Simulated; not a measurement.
# LuFe2Ge2 (I4/mmm): electronic structure

What is the electronic structure of LuFe2Ge2 (I4/mmm) at the cell found before?

Program: an electronic-structure code. Level of theory: DFT LDA, scalar-relativistic, plane waves, PAW. These are calculated values, not measurements.

4 further runs of the same task are left out: 3 that didn't finish, 1 set aside as unsound or not needed.

**The experiment to reproduce.**

From “Anisotropic magnetization, specific heat and resistivity of RFe2Ge2 single crystals”, 2003, arxiv:cond-mat/0305173, for a bulk crystal of LuFe2Ge2: lattice constant a 3.914 ± 0.001 Å; lattice constant c 10.395 ± 0.001 Å.

How close the calculation comes is told below.

## Step 1: The system as given

It takes space group I4/mmm (No. 139, tetragonal). The conventional cell has a = 3.880 Å, b = 3.880 Å, c = 9.688 Å, α = 90.00°, β = 90.00°, γ = 90.00°. Lu (site symmetry 4/mmm) has 8 Ge at 3.01 Å and 8 Fe at 3.10 Å as nearest neighbours. Fe (site symmetry -4m2) is surrounded by 4 Ge at 2.27 Å. Ge (site symmetry 4mm) is surrounded by 4 Fe at 2.27 Å and 1 Ge at 2.48 Å.

Coordinates:

```cif
data_structure
_symmetry_space_group_name_H-M 'P 1'
_symmetry_Int_Tables_number 1
_cell_length_a 3.8797
_cell_length_b 3.8797
_cell_length_c 9.6875
_cell_angle_alpha 90.000
_cell_angle_beta 90.000
_cell_angle_gamma 90.000
_cell_volume 145.82
loop_
_atom_site_label
_atom_site_type_symbol
_atom_site_fract_x
_atom_site_fract_y
_atom_site_fract_z
_atom_site_occupancy
Lu1 Lu 0.00000 0.00000 0.00000 1
Fe1 Fe 0.00000 0.50000 0.25000 1
Fe2 Fe 0.50000 0.00000 0.25000 1
Ge1 Ge 0.00000 0.00000 0.37190 1
Ge2 Ge 0.00000 0.00000 0.62810 1
Lu2 Lu 0.50000 0.50000 0.50000 1
Fe3 Fe 0.50000 0.00000 0.75000 1
Fe4 Fe 0.00000 0.50000 0.75000 1
Ge3 Ge 0.50000 0.50000 0.87190 1
Ge4 Ge 0.50000 0.50000 0.12810 1
```

The moments start at Fe 0.44, -0.44 μB.

## Step 2: A single point with the electronic structure

input.yaml

```yaml
crystal:
  lattice:
    - [3.879692613, 0.0, 0.0]
    - [0.0, 3.879692613, 0.0]
    - [0.0, 0.0, 9.6875198867]
  atoms:
    - { symbol: Lu, position: [0.0, 0.0, 5.143e-07] }
    - { symbol: Fe, position: [0.0, 0.5, 0.25], spin: 0.44 }
    - { symbol: Fe, position: [0.5, 0.0, 0.25], spin: 0.44 }
    - { symbol: Ge, position: [0.0, 0.0, 0.3718979933] }
    - { symbol: Ge, position: [0.0, 0.0, 0.6281018729] }
    - { symbol: Lu, position: [0.5, 0.5, 0.4999994857] }
    - { symbol: Fe, position: [0.5, 1.0, 0.75], spin: -0.44 }
    - { symbol: Fe, position: [1.0, 0.5, 0.75], spin: -0.44 }
    - { symbol: Ge, position: [0.5, 0.5, 0.8718981271] }
    - { symbol: Ge, position: [0.5, 0.5, 1.1281020067] }
basis:
  ecutwfc: 420
  ecutrho_ratio: 4
kpoints:
  mp_grid: { grid: [10, 10, 4] }
  band_path:
    path:
      - [[0.0, 0.0, 0.0], [0.5, 0.5, 0.0], [0.5, 0.5, 0.5], [0.5, 0.0, 0.5], [0.0, 0.0, 0.0], [0.0, 0.0, 1.0], [0.41980645, 0.0, 1.0]]
      - [[0.58019355, 0.0, 0.0], [0.0, 0.0, 0.0]]
      - [[0.5, 0.5, 0.0], [0.58019355, 0.41980645, 0.0]]
      - [[0.41980645, 0.41980645, 1.0], [0.0, 0.0, 1.0]]
    npoints: 10
hamiltonian:
  xc: lda
scf:
  occupations: { method: gaussian, width: 0.05 }
  lower_state_search: "off"
  n_extra_bands: 45
output:
  forces: true
  stress: true
  eigenvalues: true
  populations: true
  hubbard: { sites: [{ species: Lu, l: f }] }
  dos: { projected: true, de: 0.02, nscf_kmesh: { grid: [15, 15, 6] } }
  bader: false
magnetization:
  spin_polarized: true
checkpoint:
  read: start.run
  write: ck
  compress: false
  write_wavefunctions: false
  write_every: 100000
```

It reads its starting density from start.run, saved by an earlier run on this cell.

Command:

```
> dft run input.yaml --threads 2 --pin off --max-ram 5120MiB --backend cpu --events-out ev --progress --plain --runs-dir out
```

Standard output:

```text
Warning: checkpoint.read: spin seed differs: saved 7105ca9315d2…, current 305e14dd3f37…; the loaded state replaces the seed-built initial guess (but the starting_ns of a DFT+U solve that opens without the state's occupation matrices), so the run may converge into the producing seed's basin, or, where the symmetry group that follows from this deck's starting moments and starting_ns does not hold the saved magnetisation, lose that magnetisation at its first build. Where atoms have moved since the state was saved, this difference can also decide whether moments are moved with them. A self-consistent run of this deck without the state starts from its starting moments and, under a DFT+U term, its starting_ns
Warning: RAYON_NUM_THREADS=2 ignored (pool sized by the plan → 2); use --threads N
Lu: projections on atomic orbitals take those of the free atom [Kr 4d10] 4f14 5s2 5p6 5d1 6s2, of charge +0.00 (hamiltonian.pseudopotentials.projection_atoms); the dataset's partial waves leave at most 5.1e-5 of an orbital's norm unspanned inside its sphere
scf.n_extra_bands = 45 over 85 filled bands (N_el = 170.0): the run solves 130 bands
Engine: dft, aarch64-unknown-linux-gnu
Pseudopotentials: kind: paw
Pseudopotential: Lu, paw, valence charge 25, recommended cutoff 420 eV (normal), Lu.paw
Pseudopotential: Fe, paw, valence charge 16, recommended cutoff 420 eV (normal), Fe.paw
Pseudopotential: Ge, paw, valence charge 14, recommended cutoff 420 eV (normal), Ge.paw
Functional definition: SPW92
  exchange = slater_x
  correlation = pw_c
Crystal: 10 atoms, lattice volume = 145.817 Å³
Basis set: ecut = 420 eV, 2889 PW (Γ)
Bands: 130, of which v1, the nominal top of the filled ones, is band 85 counted from 1 (84 counted from 0)
Symmetry: 16 space group operations
Space group: P4/nmm (ITA 129), of the structure as read, at distance tolerance 5.3e-5 Å
Magnetic group: BNS 129.422 (UNI 1082), of the structure as read, at distance tolerance 5.3e-5 Å
k-points: 63 of 400
Non-local potential: Lu, projectors of the file, l = 0: 3, l = 1: 2, l = 2: 2, l = 3: 3
Non-local potential: Fe, projectors of the file, l = 0: 3, l = 1: 2, l = 2: 3, l = 3: 1
Non-local potential: Ge, projectors of the file, l = 0: 2, l = 1: 2, l = 2: 3, l = 3: 1
PAW form: soft (Blöchl's): semilocal exchange-correlation on the pseudo side does not see the compensation charge
PAW frozen core: Lu, regenerated for the run's functional, and the local potential with it (the file was generated under x = pbe(κ = 0.804, μ = 0.2195149727645171), c = pbe(β = 0.06672455060314922))
PAW frozen core: Fe, regenerated for the run's functional, and the local potential with it (the file was generated under x = pbe(κ = 0.804, μ = 0.2195149727645171), c = pbe(β = 0.06672455060314922))
PAW frozen core: Ge, regenerated for the run's functional, and the local potential with it (the file was generated under x = pbe(κ = 0.804, μ = 0.2195149727645171), c = pbe(β = 0.06672455060314922))
PAW one-centre angular grid: Lu, 590 points (default); XC on 64 Gauss nodes
PAW one-centre angular grid: Fe, 590 points (default); XC on 64 Gauss nodes
PAW one-centre angular grid: Ge, 590 points (default); XC on 64 Gauss nodes
Initial density: read from a saved state, or passed on in memory by an earlier SCF of this step, an earlier step, the calling program or the single point that the run made first
Stability of the state it starts from, as read at its close in the collinear treatment: not read negative (Ritz values of 1 − χ₀K, real part plus size of imaginary part, from 0.99 to 1.0, by its mixing steps under the symmetry group of the SCF that read it); its run was given moments
Starting moments: Σ|m| = 1.76 μB on 4 of 10 sites; this step starts from the density that it was given
Initial wavefunctions: pseudopotential atomic-orbital guess
Functional: x = slater, c = lda
the translation (0.5, 0.5, 0.5) carries every atom to within crystal.symmetry.tolerance of an atom of its element with the starting moment reversed, but both spin channels are solved: the run starts from a saved state that isn't shown to keep it, or this solve from the single point that its walk made first
iter 1 solved again at ethr=4.13e-9 eV; its pass at ethr=3.10e-3 eV (dr2=7.02e-6 eV) is discarded
SCF iter   1: F=—  HF=-63534.099260 eV  |F-HF|=—  |Δ(HF+E_count)|=         —  Δρ=1.04e-7 (↑1.04e-7 ↓7.90e-8)  dr2=4.54e-11  dr2_m=1.23e-12  M=-0.000 μB ∫|m|=1.804 μB  β_m=0.30  ethr=4.13e-9  ⟨swp⟩=6.1  Hψ=163031  notcnv=0  defer=2
eigensolver tolerance schedule: the retry pair's looser diagonalisation over-reported the residual by 154594.03 of it (diagonalisation noise at 0.26 of the residual, at the tolerance the schedule requests for it); recorded, not acted on — ethr = c·dr2/N_el stays at c = 1.0e-1
preconditioner: auto → Kerker (q_TF=auto, 2.799 Å⁻¹)  [metal: Δε(μ)=0.007 eV  Ē_g=20.491 eV  σ=0.050 eV  W_gap=0.08  n_scr=56 (ndim 8)  ℏωp=35.6 eV  f_vac=0.000  D(μ)=6.48/eV (n_scr^D=56)]
spin=Collinear: Kerker preconditioning applied to the charge; magnetization (m = ρ↑ − ρ↓) channel mixes plain (no charge-response kernel on spin).
SCF iter   2: F=-63534.099257 eV  HF=-63534.099257 eV  |F-HF|=1.31e-10  |Δ(HF+E_count)|=   3.06e-6  Δρ=1.54e-7 (↑1.54e-7 ↓1.31e-7)  dr2=1.52e-10  dr2_m=8.23e-12  M=-0.000 μB ∫|m|=1.804 μB  ethr=1.00e-12  ⟨swp⟩=10.7  Hψ=85041  notcnv=0
SCF 1 converged in 2 iterations: F = -63534.099257 eV  dr2 = 1.52e-10
NSCF: frozen V_eff on 94 k-points
the translation (0.5, 0.5, 0.5) carries every atom to within crystal.symmetry.tolerance of an atom of its element with the starting moment reversed, but both spin channels are solved: the SCF whose density it solves on was not solved under it
NSCF: frozen V_eff on 144 k-points
the translation (0.5, 0.5, 0.5) carries every atom to within crystal.symmetry.tolerance of an atom of its element with the starting moment reversed, but both spin channels are solved: the SCF whose density it solves on was not solved under it
SCF converged after 2 iterations
Magnetization: -0.0000 μB (85.0000 up, 85.0000 down)
Absolute magnetization: 1.8067 μB (∫|ρ↑−ρ↓|, with the PAW one-centre terms)
Spin contamination: 0.5434 ħ² per cell (⟨S²⟩ above its minimum at these occupations)
Per-site moments (μB) at R_I (Å): [(2.3263281400979647e-7, 1.2420328441352924), (0.4009545442433357, 0.936793137700248), (0.4009545442433354, 0.936793137700248), (-0.009476279462200811, 0.9367931377002481), (0.009476571296801267, 0.9367934157242321), (2.3263281463101562e-7, 1.2420328441352924), (-0.40096325739426597, 0.9367934157242321), (-0.40096325739426547, 0.9367934157242321), (0.009476571296801423, 0.9367934157242327), (-0.009476279462200109, 0.936793137700248)]
Free energy (F): -63534.099257 eV
Harris-Foulkes:  -63534.099257 eV  (|F-HF|=1.31e-10)
Internal energy: -63534.091159 eV  (E = F + TS)
E sigma→0 (E₀):  -63534.095208 eV
Entropy (-TS):   -0.008097 eV (-0.810 meV/atom)
Fermi energy:    16.826194 eV
--- Per-component energies (eV) ---
  E_band       = -888.071652
  E_kinetic    = 2734.603260
  E_local      = -28956.809625  (includes V_loc(G=0)·N_el)
  E_nonlocal   = 3747.669997
  E_hartree    = 12383.957609
  E_xc         = -1219.405824
  E_vxc        = -1405.213892  (∫ρ·V_xc dr)
  E_paw        = -27261.680948  (= ΣΔE_a)
  E_vpaw       = -1776.242029  (= ΣTr[D̂ρ^β])
  E_aug_tail   = 0.004825  (compensation charges beyond the density's cutoff)
  E_ewald      = -24976.307171
  E_core_change = 13.876717  (= ΣΔE_core)
  E_smearing   = -0.008097  (= −TS)
  E_closure    = 0.000000  (closes the sum)
  Σ components = -63534.099257   (vs F -63534.099257, Δ=0.00e0)
--- Forces (eV/Å), atoms counted from 1 ---
  atom   1  Lu     0.00000000     0.00000000    -0.00001004
  atom   2  Fe    -0.00000000     0.00000000    -0.00000000
  atom   3  Fe    -0.00000000     0.00000000     0.00000000
  atom   4  Ge     0.00000000     0.00000000     0.00246879
  atom   5  Ge     0.00000000     0.00000000    -0.00246713
  atom   6  Lu    -0.00000000     0.00000000     0.00001004
  atom   7  Fe    -0.00000000     0.00000000     0.00000000
  atom   8  Fe    -0.00000000     0.00000000     0.00000000
  atom   9  Ge     0.00000000     0.00000000     0.00246713
  atom  10  Ge     0.00000000     0.00000000    -0.00246879
  max |Σ_I F_I| component: 1.34e-17 eV/Å
--- Stress (GPa, compression-positive) ---
        0.029485       0.000000       0.000000
        0.000000       0.029485       0.000000
        0.000000       0.000000       0.049174
  P = ⅓ Tr σ = 0.0360 GPa (0.360 kbar)
--- Band table (eV; the first three rows and the last of 126) ---
  k-point 0 ↑: bands = ["-69.0539", "-69.0349", "-68.6072", "-68.5879", "-39.0695", "-39.0693", "-35.6205", "-35.6205", "-35.5261", "-35.5261", "-35.4872", "-35.4662", "-35.1878", "-35.1878", "-35.0913", "-35.0913", "-35.0558", "-35.0343", "-9.8050", "-9.8050", "-9.8044", "-9.8044", "-9.7039", "-9.6970", "-7.3549", "-7.3508", "-7.2782", "-7.2782", "-7.2710", "-7.2710", "-7.2126", "-7.2037", "-7.1996", "-7.1960", "-7.1960", "-7.1909", "-7.1890", "-7.1890", "-7.1817", "-7.1698", "-7.1687", "-7.1568", "-7.1291", "-7.1282", "4.8766", "6.1282", "6.6957", "9.1987", "11.0525", "12.0191", "12.0191", "12.0210", "12.0210", "12.0675", "12.0788", "12.0810", "12.0850", "12.0914", "12.1021", "12.1021", "12.1081", "12.1081", "12.1448", "12.1684", "13.7425", "13.7425", "13.9612", "13.9612", "14.3782", "14.4073", "14.6182", "14.7785", "14.8849", "14.8849", "14.9469", "15.2621", "15.2621", "16.3037", "16.3275", "16.5254", "16.5254", "16.5317", "16.7281", "17.0848", "17.0848", "17.1794", "17.3817", "17.4534", "17.7699", "18.4620", "19.8536", "19.8536", "20.1152", "20.2815", "20.5825", "20.5825", "20.6368", "20.8551", "21.0362", "21.9530", "22.1048", "22.9361", "23.1199", "23.2662", "23.2662", "23.4760", "23.4760", "23.9302", "24.0293", "24.0293", "25.6755", "25.8028", "26.9435", "27.8601", "27.8601", "28.4740", "29.5008", "29.5008", "30.7570", "30.8637", "30.9168", "31.1302", "31.4097", "31.4097", "32.3495", "32.3495", "32.9218", "33.2757", "33.3912", "33.5185"]
[... 3 lines left out ...]
--- Löwdin populations: 10 sites ---
  site symbol       q [e]    m [muB]
     0     Lu     24.7510     0.0000
     1     Fe     15.6742     0.4260
     2     Fe     15.6742     0.4260
     3     Ge     14.2686    -0.0207
     4     Ge     14.2686     0.0207
     5     Lu     24.7510     0.0000
     6     Fe     15.6742    -0.4260
     7     Fe     15.6742    -0.4260
     8     Ge     14.2686     0.0207
     9     Ge     14.2686    -0.0207
  spilling = 0.004274 (of n_electrons = 170.000000)
--- Occupation matrices: 2 shells (Löwdin-built; ε = 2.00e-2, provisional) ---
  Lu0 f_4F: site group D4h (4/mmm)
  Lu0 f_4F up     Tr n = 6.9943  λ = 0.999 0.999 0.999 0.999 1.000 1.000 1.000  [7× z3 0.14 Eu(0.57)]
  Lu0 f_4F dn     Tr n = 6.9943  λ = 0.999 0.999 0.999 0.999 1.000 1.000 1.000  [7× z3 0.14 Eu(0.57)]
  Lu5 f_4F: site group D4h (4/mmm)
  Lu5 f_4F up     Tr n = 6.9943  λ = 0.999 0.999 0.999 0.999 1.000 1.000 1.000  [7× z3 0.14 Eu(0.57)]
  Lu5 f_4F dn     Tr n = 6.9943  λ = 0.999 0.999 0.999 0.999 1.000 1.000 1.000  [7× z3 0.14 Eu(0.57)]
  Tr n, λ and their labels are of the run-group-symmetrised matrices; stabiliser: 64 of 64 elements of G0×{1,Θ} (closed), max defect 2.7e-9 at τ = 4.2e-3
```

Wall time 6 min (2 threads of Arm Neoverse V1, shared host); peak memory 3 GiB.

This gives: volume 14.582 Å³/atom, pressure 0.04 GPa, no gap, moments in the atoms' spheres Fe 0.40, -0.40 μB.

Band energies at the corners of the path (eV from the Fermi level), the three nearest on each side:

```tsv
point	filled	empty
Γ ↑	-0.30 -0.29 -0.10	0.26 0.26 0.35
X ↑	-0.41 -0.40 -0.40	0.01 0.01 0.99
P ↑	-0.42 -0.40 -0.40	0.01 0.01 1.02
N ↑	-0.55 -0.38 -0.38	0.73 0.73 2.19
M ↑	-0.30 -0.29 -0.10	0.26 0.26 0.35
S ↑	-0.83 -0.67 -0.56	0.26 0.36 0.84
S0 ↑	-0.83 -0.67 -0.56	0.26 0.36 0.84
R ↑	-0.27 -0.24 -0.01	0.18 0.99 1.03
G ↑	-0.27 -0.24 -0.01	0.18 0.99 1.03
Γ ↓	-0.30 -0.29 -0.10	0.26 0.26 0.35
X ↓	-0.41 -0.40 -0.40	0.01 0.01 0.99
P ↓	-0.42 -0.40 -0.40	0.01 0.01 1.02
N ↓	-0.55 -0.38 -0.38	0.73 0.73 2.19
M ↓	-0.30 -0.29 -0.10	0.26 0.26 0.35
S ↓	-0.83 -0.67 -0.56	0.26 0.36 0.84
S0 ↓	-0.83 -0.67 -0.56	0.26 0.36 0.84
R ↓	-0.27 -0.24 -0.01	0.18 0.99 1.03
G ↓	-0.27 -0.24 -0.01	0.18 0.99 1.03
```

Bands that cross the Fermi level on the path (counted from 0), with the number of crossings: 82 ↑: 4, 83 ↑: 7, 84 ↑: 7, 85 ↑: 3, 86 ↑: 4, 82 ↓: 4, 83 ↓: 7, 84 ↓: 7, 85 ↓: 3, 86 ↓: 4.

Counts of states by energy window, in eV from the Fermi level:

```tsv
from	to	up	down	Fe 3d	Lu 4f	Ge 4p	Lu 5d
-7	-6	0.00	0.00	0.00	0.00	0.00	0.00
-6	-5	1.36	1.36	0.35	0.28	1.36	0.21
-5	-4	15.71	15.71	1.01	27.49	1.93	0.32
-4	-3	2.84	2.84	2.10	0.11	2.54	0.46
-3	-2	5.13	5.13	5.55	0.05	2.95	1.11
-2	-1	5.14	5.14	7.84	0.02	1.35	0.64
-1	0	6.61	6.61	11.26	0.01	0.50	0.98
0	1	2.98	2.98	3.95	0.01	0.58	0.99
1	2	3.13	3.13	3.56	0.00	0.91	1.39
2	3	1.24	1.24	0.67	0.00	0.44	1.08
3	4	2.54	2.54	0.84	0.00	0.86	2.27
4	5	3.98	3.98	0.78	0.00	1.06	3.84
5	6	3.05	3.05	0.52	0.00	1.63	2.37
```

The projection uses the shells of the potentials' files: it has no valence p orbitals on Lu, Fe, so such weight is missing from the shares.

The shells' filling, with natural orbitals sorted by occupation:

```tsv
shell	channel	electrons	over 0.8	0.2 to 0.8	under 0.2
Lu 4f (atom 1)	up	6.99	7	0	0
Lu 4f (atom 1)	down	6.99	7	0	0
```

Spin moments on the atoms, as numbers (put along z; the direction is arbitrary without spin–orbit coupling):

```tsv
atom	x (μB)	y (μB)	z (μB)
Fe2	0.00	0.00	0.40
Fe3	0.00	0.00	0.40
Ge4	0.00	0.00	-0.01
Ge5	0.00	0.00	0.01
Fe7	0.00	0.00	-0.40
Fe8	0.00	0.00	-0.40
Ge9	0.00	0.00	0.01
Ge10	0.00	0.00	-0.01
```

## Step 3: Summary of results

```
                 quantity                value
                 pressure             0.04 GPa
                      gap         none (metal)
states at the Fermi level  7.8 per eV per cell
  spin moments in spheres    Fe 0.40, -0.40 μB
```

Only this one magnetic order is considered here. It comes out metallic; the largest share of the states at the Fermi level is Fe 3d (80 % of the projected weight). Measured lattice constant a of LuFe2Ge2: 3.914 Å (“Anisotropic magnetization, specific heat and resistivity of RFe2Ge2 single crystals”, 2003, arxiv:cond-mat/0305173). This calculation gives 3.880 Å (-0.9 %). The calculation is for 0 K without zero-point motion. Measured lattice constant c of LuFe2Ge2: 10.395 Å (“Anisotropic magnetization, specific heat and resistivity of RFe2Ge2 single crystals”, 2003, arxiv:cond-mat/0305173). This calculation gives 9.688 Å (-6.8 %). Spin–orbit coupling is left out, though the cell holds Lu; it splits the 4f levels.
